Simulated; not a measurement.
TaRh3:

```
Ta Rh
1.0
     3.86000    0.00000    0.00000
     0.00000    3.86000    0.00000
     0.00000    0.00000    3.86000
Ta Rh
1 3
Cartesian
  0.0000 0.0000 0.0000
  1.9300 1.9300 0.0000
  1.9300 0.0000 1.9300
  0.0000 1.9300 1.9300
```

| Quantity | Value |
| --- | --- |
| Program | unnamed code |
| Task | single point |
| Functional | PBEsol |
| Potentials or basis | built-in PAW |
| Cutoff | 420 eV (not typed: the program's choice for these potentials) |
| k mesh | 7 × 7 × 7 |
| Occupations | fermi-dirac, width 0.05 eV |
| Spin | no spin polarisation |

On this cell: pressure -3.1 GPa; largest force zero by symmetry; band gap on the k mesh none (metal or under the smearing width).

The same run follows on a disturbed copy (atoms moved at random, drawn with an rms of 0.05 Å):

```
Ta Rh
1.0
     3.86000    0.00000    0.00000
     0.00000    3.86000    0.00000
     0.00000    0.00000    3.86000
Ta Rh
1 3
Direct
  0.00071 0.00953 0.00664
  0.48876 0.50280 0.00243
  0.50794 0.00037 0.50923
  0.99434 0.50171 0.49628
```

What does the disturbed cell give?

The energy (extrapolated to zero smearing) moves by +7.8 meV/atom; pressure -2.8 GPa; largest force 0.600 eV/Å; band gap on the k mesh none (metal or under the smearing width).

Forces on the atoms (eV/Å):
```
Ta  -0.083 -0.200 -0.105
Rh   0.394  0.011  0.035
Rh  -0.520  0.126 -0.272
Rh   0.208  0.062  0.343
```

Stress tensor (GPa, compression positive):
```
-2.75  0.10 -0.08
 0.10 -2.67  0.09
-0.08  0.09 -2.84
```

Caveats: the PAW data sets come from PBE, with cores solved anew for the run's functional, which leaves a small shift of forces and pressure.

Cost: of two timed runs behind this (PBEsol single point; inputs of 4 atoms), the shorter took 4.1 s of wall time and the longer 28 s, on one thread of Intel Xeon at 2.3 GHz. Launch command: `dft run input.yaml --threads 1 --pin off --max-ram 3584MiB --backend cpu --events-out ev --progress --plain --runs-dir out`. The hosts were shared, so the times are rough. The program was a development build.
